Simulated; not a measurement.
# CH2Ga (doublet): PBE, r2SCAN, PBE0, B3LYP, r2SCAN0, wB97M-V, B2PLYP, RPA-PBE over vertical spin and charge gaps, cc-pVTZ, part 2 of 3

Gaussian basis; cc-pVTZ, all electrons in the functionals, frozen cores in the correlation of double hybrids and RPA. Earlier steps stand in the parts before.

## 15. B3LYP, charge 0, quartet

in.yaml

```yaml
crystal:
  periodic: [false, false, false]
  atoms:
    - {symbol: C, position_ang: [0.000000, 0.001437, 1.708594]}
    - {symbol: Ga, position_ang: [0.000000, -0.000051, -0.265616]}
    - {symbol: H, position_ang: [0.000000, 1.379029, -1.003372]}
    - {symbol: H, position_ang: [0.000000, -1.392627, -0.982695]}
basis:
  gaussian: {orbitals: cc-pVTZ}
magnetization: {spin_polarized: true, initial_magnetization: 3}
hamiltonian: {xc: {name: B3LYP}}
```

The run is started by

```bash
$ dft run in.yaml --threads 2 --pin off --events-out ev --progress --plain --max-ram 16896MiB --backend cuda --devices 0, --max-vram 18GiB
```

What it wrote (excerpt; [...] marks lines left out):

```text
Functional definition: B3LYP
  name "B3LYP"
  cite "Stephens, Devlin, Chabalowski & Frisch, J. Phys. Chem. 98, 11623 (1994) doi:10.1021/j100096a001"
  cite "Becke, Phys. Rev. A 38, 3098 (1988) doi:10.1103/PhysRevA.38.3098"
  cite "Lee, Yang & Parr, Phys. Rev. B 37, 785 (1988) doi:10.1103/PhysRevB.37.785"
  cite "Vosko, Wilk & Nusair, Can. J. Phys. 58, 1200 (1980) doi:10.1139/p80-159"
[...]
676 factors; their error is unknown
[...]
mean field -53444.15293708 eV, -1964.0363946898 hartree, gradient 3.4e-5 eV, S^2 3.753496; 0 other end points of the search recorded, 0 dependent functions left out
reference -53444.15316718 eV, -1964.0364031459 hartree; 21, 18 occupied and 80, 83 virtual orbitals, 676 factors
Total energy: -53444.15316718 eV, -1964.0364031459 hartree
```

Run time: 2.4 s. Hardware: 1 × H100 (card shared with other runs) with 2 threads of AMD EPYC 7R13, shared host; peak host memory 0.76 GiB.

From the report: ⟨S²⟩ of the determinant 3.753 (pure quartet: 3.75).

From charge 0, doublet: -0.066 eV.

## 16. B3LYP, charge 1, singlet

in.yaml, as its differences from that of step 15:

```diff
@@ -9,3 +9,4 @@
   gaussian: {orbitals: cc-pVTZ}
-magnetization: {spin_polarized: true, initial_magnetization: 3}
+total_charge: 1
+magnetization: {spin_polarized: true, initial_magnetization: 0}
 hamiltonian: {xc: {name: B3LYP}}
```

The run is started by

```bash
$ dft run in.yaml --threads 1 --pin off --events-out ev --progress --plain --max-ram 2816MiB --backend cpu
```

What it wrote (excerpt; [...] marks lines left out):

```text
Functional definition: B3LYP
  name "B3LYP"
  cite "Stephens, Devlin, Chabalowski & Frisch, J. Phys. Chem. 98, 11623 (1994) doi:10.1021/j100096a001"
  cite "Becke, Phys. Rev. A 38, 3098 (1988) doi:10.1103/PhysRevA.38.3098"
  cite "Lee, Yang & Parr, Phys. Rev. B 37, 785 (1988) doi:10.1103/PhysRevB.37.785"
  cite "Vosko, Wilk & Nusair, Can. J. Phys. 58, 1200 (1980) doi:10.1139/p80-159"
[...]
676 factors; their error is unknown
[...]
mean field -53434.64713928 eV, -1963.6870630639 hartree, gradient 1.3e-5 eV, S^2 0.880230; 7 other end points of the search recorded, 0 dependent functions left out
reference -53434.64736018 eV, -1963.6870711817 hartree; 19, 19 occupied and 82, 82 virtual orbitals, 676 factors
Total energy: -53434.64736018 eV, -1963.6870711817 hartree
```

Wall time 11 s (1 thread of AMD EPYC 7R13, shared host); peak memory 0.28 GiB.

From the report: ⟨S²⟩ of the determinant 0.880 (pure singlet: 0.00). The determinant is far from a pure spin state, so its energy mixes those of several spin states (harmless only where they are near-degenerate, as at dissociation).

From charge 0, doublet: +9.440 eV.

## 17. B3LYP, charge 1, triplet

in.yaml, as its differences from that of step 16:

```diff
@@ -10,3 +10,3 @@
 total_charge: 1
-magnetization: {spin_polarized: true, initial_magnetization: 0}
+magnetization: {spin_polarized: true, initial_magnetization: 2}
 hamiltonian: {xc: {name: B3LYP}}
```

The run is started by

```bash
$ dft run in.yaml --threads 2 --pin off --events-out ev --progress --plain --max-ram 16896MiB --backend cuda --devices 0, --max-vram 18GiB
```

What it wrote (excerpt; [...] marks lines left out):

```text
Functional definition: B3LYP
  name "B3LYP"
  cite "Stephens, Devlin, Chabalowski & Frisch, J. Phys. Chem. 98, 11623 (1994) doi:10.1021/j100096a001"
  cite "Becke, Phys. Rev. A 38, 3098 (1988) doi:10.1103/PhysRevA.38.3098"
  cite "Lee, Yang & Parr, Phys. Rev. B 37, 785 (1988) doi:10.1103/PhysRevB.37.785"
  cite "Vosko, Wilk & Nusair, Can. J. Phys. 58, 1200 (1980) doi:10.1139/p80-159"
[...]
676 factors; their error is unknown
[...]
mean field -53434.86892570 eV, -1963.6952135643 hartree, gradient 1.6e-5 eV, S^2 2.012145; 5 other end points of the search recorded, 0 dependent functions left out
reference -53434.86914553 eV, -1963.6952216429 hartree; 20, 18 occupied and 81, 83 virtual orbitals, 676 factors
Total energy: -53434.86914553 eV, -1963.6952216429 hartree
```

It took 1.9 s on 1 × H100 (card shared with other runs) with 2 threads of AMD EPYC 7R13, shared host; peak host memory 0.77 GiB.

From the report: ⟨S²⟩ of the determinant 2.012 (pure triplet: 2.00).

From charge 0, doublet: +9.218 eV.

## 18. r2SCAN0, charge 0, doublet

in.yaml, as its differences from that of step 17:

```diff
@@ -9,4 +9,3 @@
   gaussian: {orbitals: cc-pVTZ}
-total_charge: 1
-magnetization: {spin_polarized: true, initial_magnetization: 2}
-hamiltonian: {xc: {name: B3LYP}}
+magnetization: {spin_polarized: true, initial_magnetization: 1}
+hamiltonian: {xc: {name: r2SCAN0}}
```

Launched as before.

What it wrote (excerpt; [...] marks lines left out):

```text
Functional definition: r2SCAN0
  name "r2SCAN0"
  cite "Bursch, Neugebauer, Ehlert & Grimme, J. Chem. Phys. 156, 134105 (2022) doi:10.1063/5.0086040"
  cite "Furness, Kaplan, Ning, Perdew & Sun, J. Phys. Chem. Lett. 11, 8208 (2020) doi:10.1021/acs.jpclett.0c02405"
  cite "Furness, Kaplan, Ning, Perdew & Sun, J. Phys. Chem. Lett. 11, 9248 (2020) doi:10.1021/acs.jpclett.0c03077"
  parent r2scan
[...]
693 factors; their error is unknown
[...]
mean field -53440.91516822 eV, -1963.9174088788 hartree, gradient 6.1e-6 eV, S^2 1.475562; 5 other end points of the search recorded, 0 dependent functions left out
reference -53440.91517982 eV, -1963.9174093049 hartree; 20, 19 occupied and 81, 82 virtual orbitals, 693 factors
Total energy: -53440.91517982 eV, -1963.9174093049 hartree
```

It took 4.5 s on 1 × H100 (card shared with other runs) with 2 threads of AMD EPYC 7R13, shared host; peak host memory 0.8 GiB.

From the report: ⟨S²⟩ of the determinant 1.476 (pure doublet: 0.75). The determinant is far from a pure spin state, so its energy mixes those of several spin states (harmless only where they are near-degenerate, as at dissociation).

## 19. r2SCAN0, charge 0, quartet

in.yaml, as its differences from that of step 18:

```diff
@@ -9,3 +9,3 @@
   gaussian: {orbitals: cc-pVTZ}
-magnetization: {spin_polarized: true, initial_magnetization: 1}
+magnetization: {spin_polarized: true, initial_magnetization: 3}
 hamiltonian: {xc: {name: r2SCAN0}}
```

The command is unchanged.

What it wrote (excerpt; [...] marks lines left out):

```text
Functional definition: r2SCAN0
  name "r2SCAN0"
  cite "Bursch, Neugebauer, Ehlert & Grimme, J. Chem. Phys. 156, 134105 (2022) doi:10.1063/5.0086040"
  cite "Furness, Kaplan, Ning, Perdew & Sun, J. Phys. Chem. Lett. 11, 8208 (2020) doi:10.1021/acs.jpclett.0c02405"
  cite "Furness, Kaplan, Ning, Perdew & Sun, J. Phys. Chem. Lett. 11, 9248 (2020) doi:10.1021/acs.jpclett.0c03077"
  parent r2scan
[...]
693 factors; their error is unknown
[...]
mean field -53441.22709241 eV, -1963.9288718812 hartree, gradient 3.0e-5 eV, S^2 3.754541; 0 other end points of the search recorded, 0 dependent functions left out
reference -53441.22710408 eV, -1963.9288723103 hartree; 21, 18 occupied and 80, 83 virtual orbitals, 693 factors
Total energy: -53441.22710408 eV, -1963.9288723103 hartree
```

Run time: 3.4 s. Hardware: 1 × H100 (card shared with other runs) with 2 threads of AMD EPYC 7R13, shared host; peak host memory 0.78 GiB.

From the report: ⟨S²⟩ of the determinant 3.755 (pure quartet: 3.75).

From charge 0, doublet: -0.312 eV.

## 20. r2SCAN0, charge 1, triplet

in.yaml, as its differences from that of step 19:

```diff
@@ -9,3 +9,4 @@
   gaussian: {orbitals: cc-pVTZ}
-magnetization: {spin_polarized: true, initial_magnetization: 3}
+total_charge: 1
+magnetization: {spin_polarized: true, initial_magnetization: 2}
 hamiltonian: {xc: {name: r2SCAN0}}
```

Same command.

What it wrote (excerpt; [...] marks lines left out):

```text
Functional definition: r2SCAN0
  name "r2SCAN0"
  cite "Bursch, Neugebauer, Ehlert & Grimme, J. Chem. Phys. 156, 134105 (2022) doi:10.1063/5.0086040"
  cite "Furness, Kaplan, Ning, Perdew & Sun, J. Phys. Chem. Lett. 11, 8208 (2020) doi:10.1021/acs.jpclett.0c02405"
  cite "Furness, Kaplan, Ning, Perdew & Sun, J. Phys. Chem. Lett. 11, 9248 (2020) doi:10.1021/acs.jpclett.0c03077"
  parent r2scan
[...]
693 factors; their error is unknown
[...]
mean field -53431.70590293 eV, -1963.5789746216 hartree, gradient 1.4e-5 eV, S^2 2.014432; 5 other end points of the search recorded, 0 dependent functions left out
reference -53431.70591412 eV, -1963.5789750330 hartree; 20, 18 occupied and 81, 83 virtual orbitals, 693 factors
Total energy: -53431.70591412 eV, -1963.5789750330 hartree
```

It took 3.4 s on 1 × H100 (card shared with other runs) with 2 threads of AMD EPYC 7R13, shared host; peak host memory 0.79 GiB.

From the report: ⟨S²⟩ of the determinant 2.014 (pure triplet: 2.00).

From charge 0, doublet: +9.209 eV.

## 21. wB97M-V, charge 0, doublet

in.yaml, as its differences from that of step 20:

```diff
@@ -9,4 +9,4 @@
   gaussian: {orbitals: cc-pVTZ}
-total_charge: 1
-magnetization: {spin_polarized: true, initial_magnetization: 2}
-hamiltonian: {xc: {name: r2SCAN0}}
+magnetization: {spin_polarized: true, initial_magnetization: 1}
+hamiltonian: {xc: {name: wB97M-V}}
+output: {orbitals: {seedname: orbitals}}
```

Same command.

What it wrote (excerpt; [...] marks lines left out):

```text
Functional definition: wB97M-V
  name "wB97M-V"
  cite "Mardirossian & Head-Gordon, J. Chem. Phys. 144, 214110 (2016) doi:10.1063/1.4952647"
  cite "Becke, J. Chem. Phys. 107, 8554 (1997) doi:10.1063/1.475007"
  cite "Vydrov & Van Voorhis, J. Chem. Phys. 133, 244103 (2010) doi:10.1063/1.3521275"
  # Of w^i u^j: cxij and so on, Table III.
[...]
  gx(w, u) = 1 - cx + cx01*u + cx10*w
[...]
      + integral(e_c_pw_mod_opposite_spin*gos(b97_w_opposite, b97_u_opposite)) + vv10(b, c)
664 factors; their error is unknown
163 factors; integrals over basis functions are off by at most 1.1e-5 eV
[...]
mean field -53439.02192148 eV, -1963.8478333444 hartree, gradient 3.5e-6 eV, S^2 0.880103; 4 other end points of the search recorded, 0 dependent functions left out
reference -53439.02196566 eV, -1963.8478349679 hartree; 20, 19 occupied and 81, 82 virtual orbitals, 664 factors
Total energy: -53439.02196566 eV, -1963.8478349679 hartree
```

Wall time 6 s (1 × H100 (card shared with other runs) with 2 threads of AMD EPYC 7R13, shared host); peak host memory 0.85 GiB.

From the report: ⟨S²⟩ of the determinant 0.880 (pure doublet: 0.75).

## 22. wB97M-V, charge 0, quartet

in.yaml, as its differences from that of step 21:

```diff
@@ -9,4 +9,4 @@
   gaussian: {orbitals: cc-pVTZ}
-magnetization: {spin_polarized: true, initial_magnetization: 1}
+magnetization: {spin_polarized: true, initial_magnetization: 3}
 hamiltonian: {xc: {name: wB97M-V}}
-output: {orbitals: {seedname: orbitals}}
+output: {forces: true, orbitals: {seedname: orbitals}}
```

The command is unchanged.

What it wrote:

```text
Functional definition: wB97M-V
  name "wB97M-V"
  cite "Mardirossian & Head-Gordon, J. Chem. Phys. 144, 214110 (2016) doi:10.1063/1.4952647"
  cite "Becke, J. Chem. Phys. 107, 8554 (1997) doi:10.1063/1.475007"
  cite "Vydrov & Van Voorhis, J. Chem. Phys. 133, 244103 (2010) doi:10.1063/1.3521275"
  # Of w^i u^j: cxij and so on, Table III.
  parameter omega = 0.3/bohr
  parameter cx = 0.15
  parameter cx01 = 1.007
  parameter cx10 = 0.259
  parameter css00 = 0.443
  parameter css04 = -1.437
  parameter css10 = -4.535
  parameter css20 = -3.390
  parameter css43 = 4.278
  parameter cos00 = 1.000
  parameter cos10 = 1.358
  parameter cos20 = 2.924
  parameter cos21 = -8.812
  parameter cos60 = -1.390
  parameter cos61 = 9.142
  parameter b = 6.0
  parameter c = 0.01
  gx(w, u) = 1 - cx + cx01*u + cx10*w
  gss(w, u) = css00 + css04*u^4 + css10*w + css20*w^2 + css43*w^4*u^3
  gos(w, u) = cos00 + cos10*w + (cos20 + cos21*u)*w^2 + (cos60 + cos61*u)*w^6
  exchange = spin_sum(e_x_unif_sr(omega)*gx(b97_w, b97_u_x)) + cx*exact_x_sr(omega) + exact_x_lr(omega)
  correlation = spin_sum(e_c_pw_mod_same_spin*gss(b97_w, b97_u_same))
      + integral(e_c_pw_mod_opposite_spin*gos(b97_w_opposite, b97_u_opposite)) + vv10(b, c)
664 factors; their error is unknown
163 factors; integrals over basis functions are off by at most 1.1e-5 eV
mean field evaluation 1: about -53438.0865 eV, gradient 1.5e1 eV
mean field evaluation 2: about -53438.6582 eV, gradient 1.2e1 eV
mean field evaluation 4: about -53439.1550 eV, gradient 7.0e-1 eV
mean field evaluation 8: about -53439.2801 eV, gradient 2.2e-2 eV
mean field evaluation 16: about -53439.2801 eV, gradient 4.5e-5 eV
mean field -53439.28013612 eV, -1963.8573225573 hartree, gradient 4.5e-5 eV, S^2 3.752713; 0 other end points of the search recorded, 0 dependent functions left out
the calculation of the forces begins
reference -53439.28018015 eV, -1963.8573241755 hartree; 21, 18 occupied and 80, 83 virtual orbitals, 664 factors
Total energy: -53439.28018015 eV, -1963.8573241755 hartree
Atom 0 at     0.000000     0.001437     1.708594 Å, force    -0.000000     0.011639    -0.273831 eV/Å
Atom 1 at     0.000000    -0.000051    -0.265616 Å, force     0.000000    -0.045082    -0.102768 eV/Å
Atom 2 at     0.000000     1.379029    -1.003372 Å, force    -0.000000    -0.095284     0.189712 eV/Å
Atom 3 at     0.000000    -1.392627    -0.982695 Å, force    -0.000000     0.128728     0.186887 eV/Å
Dipole moment:     0.000000     0.003154    -0.278891 e Å
```

Wall time 3.1 s (1 × H100 (card shared with other runs) with 2 threads of AMD EPYC 7R13, shared host); peak host memory 0.84 GiB.

From the report: ⟨S²⟩ of the determinant 3.753 (pure quartet: 3.75).

From charge 0, doublet: -0.258 eV.

## 23. wB97M-V, charge 1, singlet

in.yaml, as its differences from that of step 22:

```diff
@@ -9,4 +9,5 @@
   gaussian: {orbitals: cc-pVTZ}
-magnetization: {spin_polarized: true, initial_magnetization: 3}
+total_charge: 1
+magnetization: {spin_polarized: true, initial_magnetization: 0}
 hamiltonian: {xc: {name: wB97M-V}}
-output: {forces: true, orbitals: {seedname: orbitals}}
+output: {orbitals: {seedname: orbitals}}
```

The run is started by

```bash
$ dft run in.yaml --threads 1 --pin off --events-out ev --progress --plain --max-ram 2816MiB --backend cpu
```

What it wrote (excerpt; [...] marks lines left out):

```text
Functional definition: wB97M-V
  name "wB97M-V"
  cite "Mardirossian & Head-Gordon, J. Chem. Phys. 144, 214110 (2016) doi:10.1063/1.4952647"
  cite "Becke, J. Chem. Phys. 107, 8554 (1997) doi:10.1063/1.475007"
  cite "Vydrov & Van Voorhis, J. Chem. Phys. 133, 244103 (2010) doi:10.1063/1.3521275"
  # Of w^i u^j: cxij and so on, Table III.
[...]
  gx(w, u) = 1 - cx + cx01*u + cx10*w
[...]
      + integral(e_c_pw_mod_opposite_spin*gos(b97_w_opposite, b97_u_opposite)) + vv10(b, c)
664 factors; their error is unknown
163 factors; integrals over basis functions are off by at most 1.1e-5 eV
[...]
mean field -53429.53611527 eV, -1963.4992363960 hartree, gradient 1.9e-5 eV, S^2 0.755944; 8 other end points of the search recorded, 0 dependent functions left out
reference -53429.53616082 eV, -1963.4992380698 hartree; 19, 19 occupied and 82, 82 virtual orbitals, 664 factors
Total energy: -53429.53616082 eV, -1963.4992380698 hartree
```

It took 51 s on 1 thread of AMD EPYC 7R13, shared host; peak memory 0.37 GiB.

From the report: ⟨S²⟩ of the determinant 0.756 (pure singlet: 0.00). The determinant is far from a pure spin state, so its energy mixes those of several spin states (harmless only where they are near-degenerate, as at dissociation).

From charge 0, doublet: +9.486 eV.

## 24. wB97M-V, charge 1, triplet

in.yaml, as its differences from that of step 23:

```diff
@@ -10,3 +10,3 @@
 total_charge: 1
-magnetization: {spin_polarized: true, initial_magnetization: 0}
+magnetization: {spin_polarized: true, initial_magnetization: 2}
 hamiltonian: {xc: {name: wB97M-V}}
```

The run is started by

```bash
$ dft run in.yaml --threads 2 --pin off --events-out ev --progress --plain --max-ram 16896MiB --backend cuda --devices 0, --max-vram 18GiB
```

What it wrote (excerpt; [...] marks lines left out):

```text
Functional definition: wB97M-V
  name "wB97M-V"
  cite "Mardirossian & Head-Gordon, J. Chem. Phys. 144, 214110 (2016) doi:10.1063/1.4952647"
  cite "Becke, J. Chem. Phys. 107, 8554 (1997) doi:10.1063/1.475007"
  cite "Vydrov & Van Voorhis, J. Chem. Phys. 133, 244103 (2010) doi:10.1063/1.3521275"
  # Of w^i u^j: cxij and so on, Table III.
[...]
  gx(w, u) = 1 - cx + cx01*u + cx10*w
[...]
      + integral(e_c_pw_mod_opposite_spin*gos(b97_w_opposite, b97_u_opposite)) + vv10(b, c)
664 factors; their error is unknown
163 factors; integrals over basis functions are off by at most 1.1e-5 eV
[...]
mean field -53429.92847006 eV, -1963.5136551683 hartree, gradient 2.7e-5 eV, S^2 2.010764; 3 other end points of the search recorded, 0 dependent functions left out
reference -53429.92851515 eV, -1963.5136568255 hartree; 20, 18 occupied and 81, 83 virtual orbitals, 664 factors
Total energy: -53429.92851515 eV, -1963.5136568255 hartree
```

It took 3.8 s on 1 × H100 (card shared with other runs) with 2 threads of AMD EPYC 7R13, shared host; peak host memory 0.85 GiB.

From the report: ⟨S²⟩ of the determinant 2.011 (pure triplet: 2.00).

From charge 0, doublet: +9.093 eV.

## 25. B2PLYP, charge 0, doublet

in.yaml, as its differences from that of step 24:

```diff
@@ -9,5 +9,4 @@
   gaussian: {orbitals: cc-pVTZ}
-total_charge: 1
-magnetization: {spin_polarized: true, initial_magnetization: 2}
-hamiltonian: {xc: {name: wB97M-V}}
-output: {orbitals: {seedname: orbitals}}
+magnetization: {spin_polarized: true, initial_magnetization: 1}
+hamiltonian: {xc: {name: B2PLYP}}
+correlation: {electrons: outside_noble_gas}
```

Launched as before.

What it wrote (excerpt; [...] marks lines left out):

```text
Functional definition: B2PLYP
  name "B2PLYP"
  cite "Grimme, J. Chem. Phys. 124, 034108 (2006) doi:10.1063/1.2148954"
  cite "Becke, Phys. Rev. A 38, 3098 (1988) doi:10.1103/PhysRevA.38.3098"
  cite "Lee, Yang & Parr, Phys. Rev. B 37, 785 (1988) doi:10.1103/PhysRevB.37.785"
[...]
609 factors; integrals over basis functions are off by at most 1.2e-3 eV
[...]
mean field -53428.71625656 eV, -1963.4691071439 hartree, gradient 1.6e-6 eV, S^2 1.385473; 5 other end points of the search recorded, 0 dependent functions left out
15 core orbitals not correlated: weight in the atoms' cores, before any rotation towards them, 0.994 or more for the frozen orbitals, at most 0.007 for the correlated occupied ones
reference -53428.71639887 eV, -1963.4691123737 hartree; 5, 4 occupied and 81, 82 virtual orbitals, 609 factors
second order -5.42769933 eV of doubles, -0.00000000 eV of singles
Total energy: -53430.18187769 eV, -1963.5229677269 hartree
```

Run time: 3.3 s. Hardware: 1 × H100 (card shared with other runs) with 2 threads of AMD EPYC 7R13, shared host; peak host memory 0.77 GiB.

From the report: ⟨S²⟩ of the determinant 1.385 (pure doublet: 0.75). The determinant is far from a pure spin state, so its energy mixes those of several spin states (harmless only where they are near-degenerate, as at dissociation).

## 26. B2PLYP, charge 0, quartet

in.yaml, as its differences from that of step 25:

```diff
@@ -9,3 +9,3 @@
   gaussian: {orbitals: cc-pVTZ}
-magnetization: {spin_polarized: true, initial_magnetization: 1}
+magnetization: {spin_polarized: true, initial_magnetization: 3}
 hamiltonian: {xc: {name: B2PLYP}}
```

Same command.

What it wrote (excerpt; [...] marks lines left out):

```text
Functional definition: B2PLYP
  name "B2PLYP"
  cite "Grimme, J. Chem. Phys. 124, 034108 (2006) doi:10.1063/1.2148954"
  cite "Becke, Phys. Rev. A 38, 3098 (1988) doi:10.1103/PhysRevA.38.3098"
  cite "Lee, Yang & Parr, Phys. Rev. B 37, 785 (1988) doi:10.1103/PhysRevB.37.785"
[...]
609 factors; integrals over basis functions are off by at most 1.2e-3 eV
[...]
mean field -53428.97979461 eV, -1963.4787919886 hartree, gradient 6.4e-6 eV, S^2 3.754365; 0 other end points of the search recorded, 0 dependent functions left out
15 core orbitals not correlated: weight in the atoms' cores, before any rotation towards them, 0.994 or more for the frozen orbitals, at most 0.008 for the correlated occupied ones
reference -53428.97993992 eV, -1963.4787973286 hartree; 6, 3 occupied and 80, 83 virtual orbitals, 609 factors
second order -5.27420303 eV of doubles, -0.00000000 eV of singles
Total energy: -53430.40397473 eV, -1963.5311296429 hartree
```

It took 2.7 s on 1 × H100 (card shared with other runs) with 2 threads of AMD EPYC 7R13, shared host; peak host memory 0.75 GiB.

From the report: ⟨S²⟩ of the determinant 3.754 (pure quartet: 3.75).

From charge 0, doublet: -0.222 eV.

## 27. B2PLYP, charge 1, singlet

in.yaml, as its differences from that of step 26:

```diff
@@ -9,3 +9,4 @@
   gaussian: {orbitals: cc-pVTZ}
-magnetization: {spin_polarized: true, initial_magnetization: 3}
+total_charge: 1
+magnetization: {spin_polarized: true, initial_magnetization: 0}
 hamiltonian: {xc: {name: B2PLYP}}
```

The run is started by

```bash
$ dft run in.yaml --threads 1 --pin off --events-out ev --progress --plain --max-ram 2816MiB --backend cpu
```

What it wrote (excerpt; [...] marks lines left out):

```text
Functional definition: B2PLYP
  name "B2PLYP"
  cite "Grimme, J. Chem. Phys. 124, 034108 (2006) doi:10.1063/1.2148954"
  cite "Becke, Phys. Rev. A 38, 3098 (1988) doi:10.1103/PhysRevA.38.3098"
  cite "Lee, Yang & Parr, Phys. Rev. B 37, 785 (1988) doi:10.1103/PhysRevB.37.785"
[...]
609 factors; integrals over basis functions are off by at most 1.2e-3 eV
[...]
mean field -53419.51679694 eV, -1963.1310332387 hartree, gradient 1.8e-6 eV, S^2 0.904981; 10 other end points of the search recorded, 0 dependent functions left out
15 core orbitals not correlated: weight in the atoms' cores, before any rotation towards them, 0.989 or more for the frozen orbitals, at most 0.012 for the correlated occupied ones
reference -53419.51693495 eV, -1963.1310383102 hartree; 4, 4 occupied and 82, 82 virtual orbitals, 609 factors
second order -4.74979574 eV of doubles, -0.00000000 eV of singles
Total energy: -53420.79937979 eV, -1963.1781672891 hartree
```

Wall time 17 s (1 thread of AMD EPYC 7R13, shared host).

From the report: ⟨S²⟩ of the determinant 0.905 (pure singlet: 0.00). The determinant is far from a pure spin state, so its energy mixes those of several spin states (harmless only where they are near-degenerate, as at dissociation).

From charge 0, doublet: +9.382 eV.

(Part 2 of 3 ends here.)
